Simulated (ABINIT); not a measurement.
Write the native input for ABINIT 10.8.3 (patched build) that does the following.

| Quantity | Value |
| --- | --- |
| Task | single point |
| Functional | PBE |
| Potentials or basis | JTH PAW PBE v2.0 |
| Cutoff | 707 eV |
| k mesh | 9 × 6 × 6 |
| Occupations | fermi-dirac, width 0.05 eV |
| Spin | no spin polarisation |
| Fine-grid cutoff | 1306.15 eV |

Crystal: CuF2.

```
Cu F
1.0
     3.32000    0.00000    0.00000
     0.00000    4.54000    0.00000
    -2.78687    0.00000    4.55893
Cu F
2 4
Direct
  0.01134 0.51228 0.50334
  0.99487 0.98262 0.99662
  0.25378 0.20075 0.80544
  0.75401 0.70708 0.70429
  0.76631 0.80180 0.21806
  0.26045 0.29187 0.31074
```

The cell isn't the ideal one: atoms moved at random, drawn with an rms of 0.05 Å.

One way to write it, as run:

run.abi

```
pp_dirpath "./"
pseudos "Cu.GGA_PBE-JTH.xml, F.GGA_PBE-JTH.xml"

acell 3*1.0
rprim
     6.2738907338     0.0000000000     0.0000000000
     0.0000000000     8.5793566058     0.0000000000
    -5.2664178235     0.0000000000     8.6151348914
ntypat 2
znucl 29 9
natom 6
typat 1 1 2 2 2 2
xred
     0.0113420000     0.5122810000     0.5033390000
    -0.0051250000    -0.0173780000    -0.0033760000
     0.2537790000     0.2007460000     0.8054360000
     0.7540140000     0.7070780000     0.7042910000
     0.7663150000     0.8018030000     0.2180620000
     0.2604520000     0.2918690000     0.3107400000
chkprim 0
chksymtnons 0
tolsym 1.0e-6

ecut 26.0
pawecutdg 48.0
pawxcdev 0

kptopt 1
ngkpt 9 6 6
nshiftk 1
shiftk 0.0 0.0 0.0

ixc 11

nband 40
occopt 3
tsmear 0.05 eV

nstep 100
tolvrs 1.0e-9

iomode 3
prtwf 0
prteig 0
prtebands 0
enunit 1
prtden 1
prtvha 1
prtvclmb 1
prtpot 1
```

Potentials or basis: JTH PAW PBE v2.0.

Run with:

```console
$ mpirun --bind-to none -np 4 abinit run.abi > log 2>&1
```

Results of the run:

The pressure is 6.1 GPa, the largest force is 1.857 eV/Å and the band gap on the k mesh is none (metal or under the smearing width). The valence electrons inside the program's atomic spheres are Cu 17.22, 17.23; F 5.64, 5.67, 5.65.

Caveat: the run has no spin polarisation; semilocal functionals often make such compounds metallic where correlation or magnetic order opens a gap, which also shifts bond lengths.

Time and hardware: the PBE single point behind this (6 atoms in its input) took 6.4 min of wall time on 4 MPI ranks of Arm Neoverse V2. The host was shared with other jobs, which can slow a run.
